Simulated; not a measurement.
# Ni2Ge: properties of a relaxed candidate

Aim: for this structure of Ni2Ge, see whether it has a gap, which orbitals make up the states near it and how charge is shared, tighten the relaxation and compute its phonons.

Method: DFT PBE, scalar-relativistic, plane waves, PAW.

2 further runs of the same task are left out: 1 that didn't finish, 1 set aside as unsound or not needed.

**1. Starting point**

The structure is hexagonal, space group P6_3/mmc (No. 194). Conventional cell: a = 4.028 Å, b = 4.028 Å, c = 5.101 Å, α = 90.00°, β = 90.00°, γ = 120.00°. Ni (site symmetry -6m2) is surrounded by 5 Ge at 2.33 to 2.55 Å and 6 Ni at 2.65 Å. Ni (site symmetry -3m) has 8 Ni at 2.55 to 2.65 Å and 6 Ge at 2.65 Å as nearest neighbours. Ge (site symmetry -6m2) has 11 Ni at 2.33 to 2.65 Å as nearest neighbours.

Coordinates:

```
Ni Ge
1.0
     4.02757    0.00000    0.00000
    -2.01379    3.48798    0.00000
     0.00000    0.00000    5.10099
Ni Ge
4 2
Direct
  0.66667 0.33333 0.25000
  0.33333 0.66667 0.75000
  0.00000 0.00000 0.00000
  0.00000 0.00000 0.50000
  0.66667 0.33333 0.75000
  0.33333 0.66667 0.25000
```

At a tolerance of 0.05 Å it has space group P6_3/mmc (No. 194); it has 11.94 Å³/atom, an uncorrected energy of -0.27 eV/atom over the elements.

**2. Static run: bands, density of states and charges**

input.yaml

```yaml
crystal:
  lattice:
    - [4.0275741187, 0.0, 0.0]
    - [-2.0137870593, 3.4879815024, 0.0]
    - [0.0, 0.0, 5.1009858895]
  atoms:
    - { symbol: Ni, position: [0.6666666667, 0.3333333333, 0.25] }
    - { symbol: Ni, position: [0.3333333333, 0.6666666667, 0.75] }
    - { symbol: Ni, position: [0.0, 0.0, 0.0] }
    - { symbol: Ni, position: [0.0, 0.0, 0.5] }
    - { symbol: Ge, position: [0.6666666667, 0.3333333333, 0.75] }
    - { symbol: Ge, position: [0.3333333333, 0.6666666667, 0.25] }
basis:
  ecutwfc: 420
kpoints:
  mp_grid: { grid: [12, 12, 8] }
  band_path:
    path:
      - [[0.0, 0.0, 0.0], [0.5, 0.0, 0.0], [0.33333333, 0.33333333, 0.0], [0.0, 0.0, 0.0], [0.0, 0.0, 0.5], [0.5, 0.0, 0.5], [0.33333333, 0.33333333, 0.5], [0.0, 0.0, 0.5]]
      - [[0.5, 0.0, 0.5], [0.5, 0.0, 0.0]]
      - [[0.33333333, 0.33333333, 0.5], [0.33333333, 0.33333333, 0.0]]
    npoints: 14
hamiltonian:
  xc: pbe
scf:
  occupations: { method: gaussian, width: 0.1 }
  n_extra_bands: 15
output:
  forces: true
  stress: true
  eigenvalues: true
  populations: true
  dos: { projected: true, de: 0.02, nscf_kmesh: { grid: [15, 15, 10] } }
  bader: true
  write_density: true
  write_potential: true
  elf: true
  volumetric_format: npy
```

The run is started by

```sh
$ dft run input.yaml --threads 1 --pin off --max-ram 2560MiB --backend cpu --events-out ev --progress --plain --runs-dir out
```

Standard output:

```text
Warning: RAYON_NUM_THREADS=1 ignored (pool sized by the plan → 1); use --threads N
scf.n_extra_bands = 15 over 50 filled bands (N_el = 100.0): the run solves 65 bands
Engine: dft, x86_64-unknown-linux-gnu
Pseudopotentials: kind: paw
Pseudopotential: Ni, paw, valence charge 18, recommended cutoff 420 eV (normal), Ni.paw
Pseudopotential: Ge, paw, valence charge 14, recommended cutoff 420 eV (normal), Ge.paw
Functional definition: PBE
  parameter kappa = 0.804
  parameter beta = 0.06672455060314922
  exchange = pbe_x(kappa = kappa, mu = beta*pi^2/3)
  correlation = pbe_c(beta = beta)
Crystal: 6 atoms, lattice volume = 71.659 Å³
Basis set: ecut = 420 eV, 1409 PW (Γ), exchange–correlation on 54×54×72 points (8 copies of the dense FFT grid, shifted against one another)
Bands: 65, of which v1, the nominal top of the filled ones, is band 50 counted from 1 (49 counted from 0)
Symmetry: 24 space group operations
Space group: P63/mmc (ITA 194), of the structure as read, at distance tolerance 4.2e-5 Å
k-points: 95 of 1152
Non-local potential: Ni, projectors of the file, l = 0: 3, l = 1: 2, l = 2: 3, l = 3: 1
Non-local potential: Ge, projectors of the file, l = 0: 2, l = 1: 2, l = 2: 3, l = 3: 1
PAW form: soft (Blöchl's): semilocal exchange-correlation on the pseudo side does not see the compensation charge
PAW one-centre angular grid: Ni, 590 points (default); XC on 64 Gauss nodes
PAW one-centre angular grid: Ge, 590 points (default); XC on 64 Gauss nodes
Initial density: superposition of atomic densities (neutral atoms: chi_scale 0, normalization atom), corrected by the library's trained network
Initial wavefunctions: pseudopotential atomic-orbital guess
Functional: x = pbe(κ = 0.804, μ = 0.2195149727645171), c = pbe(β = 0.06672455060314922)
SCF iter   1: F=—  HF=-31950.474236 eV  |F-HF|=—  |Δ(HF+E_count)|=         —  Δρ=1.16e-2  dr2=7.01e-2  ethr=1.77e-3  ⟨swp⟩=5.0  Hψ=20517  notcnv=0  defer=231
preconditioner: auto → Kerker (q_TF=auto, 2.884 Å⁻¹)  [metal: Δε(μ)=0.011 eV  Ē_g=16.544 eV  σ=0.100 eV  W_gap=0.06  n_scr=22 (ndim 8)  ℏωp=36.2 eV  f_vac=0.000  D(μ)=4.07/eV (n_scr^D=40)]
SCF iter   2: F=—  HF=-31950.471133 eV  |F-HF|=—  |Δ(HF+E_count)|=   3.10e-3  Δρ=4.48e-3  dr2=1.15e-2  ethr=7.01e-5  ⟨swp⟩=1.5  Hψ=7457  notcnv=0  defer=277
SCF iter   3: F=—  HF=-31950.470604 eV  |F-HF|=—  |Δ(HF+E_count)|=   5.29e-4  Δρ=8.37e-4  dr2=5.66e-4  ethr=1.15e-5  ⟨swp⟩=1.5  Hψ=5495  notcnv=0  defer=277
SCF iter   4: F=—  HF=-31950.470592 eV  |F-HF|=—  |Δ(HF+E_count)|=   1.13e-5  Δρ=2.19e-4  dr2=2.98e-5  ethr=5.66e-7  ⟨swp⟩=2.5  Hψ=9162  notcnv=0  defer=277
SCF iter   5: F=—  HF=-31950.470554 eV  |F-HF|=—  |Δ(HF+E_count)|=   3.86e-5  Δρ=1.68e-4  dr2=1.65e-5  ethr=2.98e-8  ⟨swp⟩=2.0  Hψ=8705  notcnv=0  defer=277
SCF iter   6: F=—  HF=-31950.470550 eV  |F-HF|=—  |Δ(HF+E_count)|=   3.38e-6  Δρ=4.20e-5  dr2=9.44e-7  ethr=1.65e-8  ⟨swp⟩=2.1  Hψ=7714  notcnv=0  defer=277
SCF iter   7: F=—  HF=-31950.470550 eV  |F-HF|=—  |Δ(HF+E_count)|=   2.06e-8  Δρ=1.82e-5  dr2=2.02e-7  ethr=9.44e-10  ⟨swp⟩=2.6  Hψ=8697  notcnv=0  defer=277
SCF iter   8: F=-31950.470550 eV  HF=-31950.470550 eV  |F-HF|=1.37e-8  |Δ(HF+E_count)|=   1.05e-7  Δρ=5.70e-6  dr2=1.12e-8  ethr=1.00e-10  ⟨swp⟩=12.6  Hψ=44457  notcnv=0
SCF 1 converged in 8 iterations: F = -31950.470550 eV  dr2 = 1.12e-8
NSCF: frozen V_eff on 129 k-points
NSCF: frozen V_eff on 162 k-points
SCF converged after 8 iterations
Free energy (F): -31950.470550 eV
Harris-Foulkes:  -31950.470550 eV  (|F-HF|=1.37e-8)
Internal energy: -31950.449919 eV  (E = F + TS)
E sigma→0 (E₀):  -31950.460235 eV
Entropy (-TS):   -0.020631 eV (-3.439 meV/atom)
Fermi energy:    17.417152 eV
--- Per-component energies (eV) ---
  E_band       = -1255.012958
  E_kinetic    = 1364.629968
  E_local      = -18115.066267  (includes V_loc(G=0)·N_el)
  E_nonlocal   = 3400.630255
  E_hartree    = 7714.696808
  E_xc         = -491.932163
  E_vxc        = -569.128535  (∫ρ·V_xc dr)
  E_paw        = -10579.807207  (= ΣΔE_a)
  E_vpaw       = -2765.463872  (= ΣTr[D̂ρ^β])
  E_aug_tail   = 0.002821  (compensation charges beyond the density's cutoff)
  E_ewald      = -15243.604133
  E_smearing   = -0.020631  (= −TS)
  E_closure    = -0.000000  (closes the sum)
  Σ components = -31950.470550   (vs F -31950.470550, Δ=0.00e0)
--- Forces (eV/Å), atoms counted from 1 ---
  atom   1  Ni    -0.00000000     0.00000000     0.00000000
  atom   2  Ni     0.00000000     0.00000000     0.00000000
  atom   3  Ni     0.00000000     0.00000000     0.00000000
  atom   4  Ni    -0.00000000    -0.00000000    -0.00000000
  atom   5  Ge    -0.00000000     0.00000000     0.00000000
  atom   6  Ge     0.00000000     0.00000000     0.00000000
  max |Σ_I F_I| component: 8.33e-17 eV/Å
--- Stress (GPa, compression-positive) ---
       -0.010764      -0.000000       0.000000
        0.000000      -0.010764       0.000000
        0.000000       0.000000       0.008044
  P = ⅓ Tr σ = -0.0045 GPa (-0.045 kbar)
--- Band table (eV; the first three rows and the last of 95) ---
  k-point 0: bands = ["-85.8821", "-85.8817", "-85.6233", "-85.6153", "-46.3509", "-46.3509", "-46.3496", "-46.3496", "-46.2172", "-46.2148", "-46.1107", "-46.0222", "-46.0222", "-46.0197", "-46.0163", "-46.0163", "-7.4243", "-7.4161", "-7.3953", "-7.3953", "-7.3673", "-7.3673", "-7.3582", "-7.3582", "-7.3580", "-7.3580", "4.7220", "8.6257", "11.3227", "12.7828", "12.7828", "13.8358", "13.8358", "14.0868", "14.2466", "14.2466", "14.6143", "14.6143", "15.6151", "15.6151", "15.8030", "16.2315", "16.2315", "16.2562", "16.2562", "16.3845", "16.8597", "16.8597", "17.5389", "19.4278", "20.0430", "20.0430", "20.2341", "20.2341", "20.5071", "21.4612", "21.8096", "21.8096", "25.9010", "25.9010", "26.4503", "27.1070", "27.1070", "27.7150", "28.0037"]
  k-point 1: bands = ["-85.8821", "-85.8817", "-85.6230", "-85.6156", "-46.3509", "-46.3509", "-46.3496", "-46.3496", "-46.2171", "-46.2149", "-46.1072", "-46.0231", "-46.0220", "-46.0220", "-46.0165", "-46.0165", "-7.4236", "-7.4160", "-7.3946", "-7.3946", "-7.3696", "-7.3696", "-7.3577", "-7.3577", "-7.3569", "-7.3569", "4.8103", "8.2849", "11.6293", "12.8020", "12.8020", "13.7192", "13.7192", "14.1064", "14.3343", "14.3343", "14.6117", "14.6117", "15.6704", "15.6704", "15.7499", "16.2331", "16.2331", "16.2506", "16.2506", "16.4090", "16.8201", "16.8201", "17.6327", "19.4848", "20.0388", "20.0741", "20.0741", "20.3281", "20.3281", "21.7020", "21.7020", "21.9422", "25.0485", "25.0485", "26.0009", "27.5986", "28.0966", "28.0966", "28.2995"]
  k-point 2: bands = ["-85.8821", "-85.8818", "-85.6221", "-85.6165", "-46.3507", "-46.3507", "-46.3498", "-46.3498", "-46.2170", "-46.2152", "-46.0973", "-46.0330", "-46.0214", "-46.0214", "-46.0172", "-46.0172", "-7.4217", "-7.4159", "-7.3925", "-7.3925", "-7.3744", "-7.3744", "-7.3567", "-7.3567", "-7.3551", "-7.3551", "5.0729", "7.5665", "12.2569", "12.8611", "12.8611", "13.5059", "13.5059", "14.1095", "14.4644", "14.4644", "14.6082", "14.6082", "15.6413", "15.8196", "15.8196", "16.2363", "16.2363", "16.2389", "16.2389", "16.3462", "16.7062", "16.7062", "17.9670", "19.4275", "19.7443", "20.1688", "20.1688", "20.5743", "20.5743", "21.4787", "21.4787", "22.5561", "23.9213", "23.9213", "25.2703", "25.9210", "28.9665", "29.1334", "29.1334"]
  k-point 94: bands = ["-85.8818", "-85.8818", "-85.6194", "-85.6194", "-46.3514", "-46.3514", "-46.3506", "-46.3506", "-46.2174", "-46.2174", "-46.0643", "-46.0643", "-46.0208", "-46.0208", "-46.0166", "-46.0166", "-7.4143", "-7.4143", "-7.3835", "-7.3835", "-7.3798", "-7.3798", "-7.3600", "-7.3600", "-7.3580", "-7.3580", "7.9948", "7.9948", "11.1013", "11.1013", "11.9443", "11.9443", "13.9321", "13.9321", "14.7481", "14.7481", "14.8756", "14.8756", "15.2009", "15.2009", "15.4351", "15.4351", "15.9884", "15.9884", "16.2212", "16.2212", "16.3513", "16.3513", "16.3840", "16.3840", "17.2029", "17.2029", "22.5262", "22.5262", "23.5518", "23.5518", "24.9745", "24.9745", "26.0430", "26.0430", "26.7596", "26.7596", "26.8258", "26.8258", "33.7469"]
--- Löwdin populations: 6 sites ---
  site symbol       q [e]
     0     Ni     17.5522
     1     Ni     17.5522
     2     Ni     17.5320
     3     Ni     17.5320
     4     Ge     14.5649
     5     Ge     14.5649
  spilling = 0.007018 (of n_electrons = 100.000000)
--- Bader charges: 6 sites ---
  site symbol  charge [e]  shift [e]
     0     Ni     -0.1944     0.0030
     1     Ni     -0.1944     0.0030
     2     Ni      0.0190     0.0007
     3     Ni      0.0190     0.0007
     4     Ge      0.1753     0.0036
     5     Ge      0.1753     0.0036
  estimated error of the sums over rays = 7.9e-4 e
```

Run time: 80 s. Hardware: 1 thread of Intel Xeon 6975P-C (Granite Rapids), shared host; peak memory 0.77 GiB.

Per atom:

```
atom  Löwdin electrons  Bader charge (e)  Bader volume (Å³)
 Ni1             17.55             -0.19               11.4
 Ni2             17.55             -0.19               11.4
 Ni3             17.53             +0.02               11.2
 Ni4             17.53             +0.02               11.2
 Ge5             14.56             +0.18               13.2
 Ge6             14.56             +0.18               13.2
```

The Löwdin counts miss 0.70 of the 100 electrons, which the atomic orbitals do not span, so they are no charges.

bands.tsv at the labelled points (eV, zero at the Fermi level; the bands nearest the Fermi level):

| point | band 47 | band 48 | band 49 | band 50 | band 51 | band 52 | band 53 | band 54 |
| --- | --- | --- | --- | --- | --- | --- | --- | --- |
| Γ | -0.56 | -0.56 | 0.12 | 2.01 | 2.63 | 2.63 | 2.82 | 2.82 |
| M | -1.14 | -1.11 | -0.93 | -0.61 | -0.49 | 0.57 | 1.70 | 2.90 |
| K | -1.38 | -1.04 | -1.04 | -0.50 | 0.48 | 0.48 | 0.96 | 0.96 |
| Γ | -0.56 | -0.56 | 0.12 | 2.01 | 2.63 | 2.63 | 2.82 | 2.82 |
| A | -1.07 | -1.07 | 1.26 | 1.26 | 3.12 | 3.12 | 3.12 | 3.12 |
| L | -1.13 | -1.13 | -0.81 | -0.81 | 0.87 | 0.87 | 2.38 | 2.38 |
| H | -1.07 | -1.07 | -1.03 | -1.03 | -0.21 | -0.21 | 5.11 | 5.11 |
| A | -1.07 | -1.07 | 1.26 | 1.26 | 3.12 | 3.12 | 3.12 | 3.12 |
| L | -1.13 | -1.13 | -0.81 | -0.81 | 0.87 | 0.87 | 2.38 | 2.38 |
| M | -1.14 | -1.11 | -0.93 | -0.61 | -0.49 | 0.57 | 1.70 | 2.90 |
| H | -1.07 | -1.07 | -1.03 | -1.03 | -0.21 | -0.21 | 5.11 | 5.11 |
| K | -1.38 | -1.04 | -1.04 | -0.50 | 0.48 | 0.48 | 0.96 | 0.96 |

Counts of states by energy window (eV from the Fermi level), total and by projection:

```
from  to  total  Ni 4s  Ni 3d  Ge 4p
  -8  -7   0.02   0.00   0.00   0.01
  -7  -6   1.65   0.38   0.28   0.87
  -6  -5   1.97   0.29   0.57   0.95
  -5  -4   3.61   0.30   1.75   1.45
  -4  -3   5.46   0.13   3.78   1.41
  -3  -2  10.42   0.14   9.67   0.34
  -2  -1  15.39   0.14  14.66   0.32
  -1   0   5.52   0.11   4.84   0.43
   0   1   2.52   0.10   1.54   0.59
   1   2   2.01   0.13   0.80   0.73
   2   3   2.09   0.26   0.54   0.93
   3   4   2.04   0.51   0.37   0.85
   4   5   1.90   0.73   0.22   0.46
   5   6   2.01   0.82   0.16   0.41
```

A further 56 or so states lie below the table's range.

Density in a lattice plane of the grid's cell (edges 4.03 and 5.10 Å, at 0.333 of the third edge), which holds Ni and Ge.

Values in e/Å³, 12 rows by 10 columns:
```
 0.22  0.25  0.25  0.23  0.24  0.34  0.56  0.64  0.40  0.26
 0.27  0.26  0.26  0.26  0.34  0.84  5.52  8.14  1.47  0.41
 0.31  0.28  0.28  0.29  0.40  1.63 24.04 38.35  3.98  0.53
 0.27  0.26  0.26  0.26  0.34  0.84  5.52  8.14  1.47  0.41
 0.22  0.25  0.25  0.23  0.24  0.34  0.56  0.64  0.40  0.26
 0.21  0.25  0.26  0.22  0.19  0.23  0.31  0.33  0.25  0.20
 0.22  0.26  0.27  0.24  0.23  0.34  0.71  0.84  0.43  0.24
 0.27  0.29  0.30  0.28  0.33  1.28  8.83 12.28  2.54  0.41
 0.31  0.31  0.32  0.32  0.39  2.81 30.03 44.31  6.60  0.57
 0.27  0.29  0.30  0.28  0.33  1.28  8.83 12.28  2.54  0.41
 0.22  0.26  0.27  0.24  0.23  0.34  0.71  0.84  0.43  0.24
 0.21  0.25  0.26  0.22  0.19  0.23  0.31  0.33  0.25  0.20
```
Columns run along the first of these edges and rows up along the second, over one cell in 10 and 12 even steps from the bottom left corner. Atoms in the plane (fractional): Ni at (0.67, 0.25), Ge at (0.67, 0.75).

ELF in the same plane.

Ten even steps from '0' (0.01) to '9' (0.71):
```
322222334555455543
433333445544344554
433333455432123455
533233565410001456
532223565310201356
533233565410001456
433333455432123455
433333445544344554
322222334555455543
222222233444544433
332223333222222233
444344432222222223
455555432234443223
566566532346864323
566666532358985323
566566532346864323
455555432234443223
444344432222222223
332223333222222233
222222233444544433
```
Columns run along the first of these edges and rows up along the second, over one cell in 18 and 20 even steps from the bottom left corner. Atoms in the plane (fractional): Ni at (0.67, 0.25), Ge at (0.67, 0.75).

Both are smooth fields of the valence electrons: close to the nuclei they are not physical.

The highest ELF values outside the cores: 0.46 beside Ge, off the lines to its neighbours, 1.2 Å from Ge.

[end of part 1 of 2]
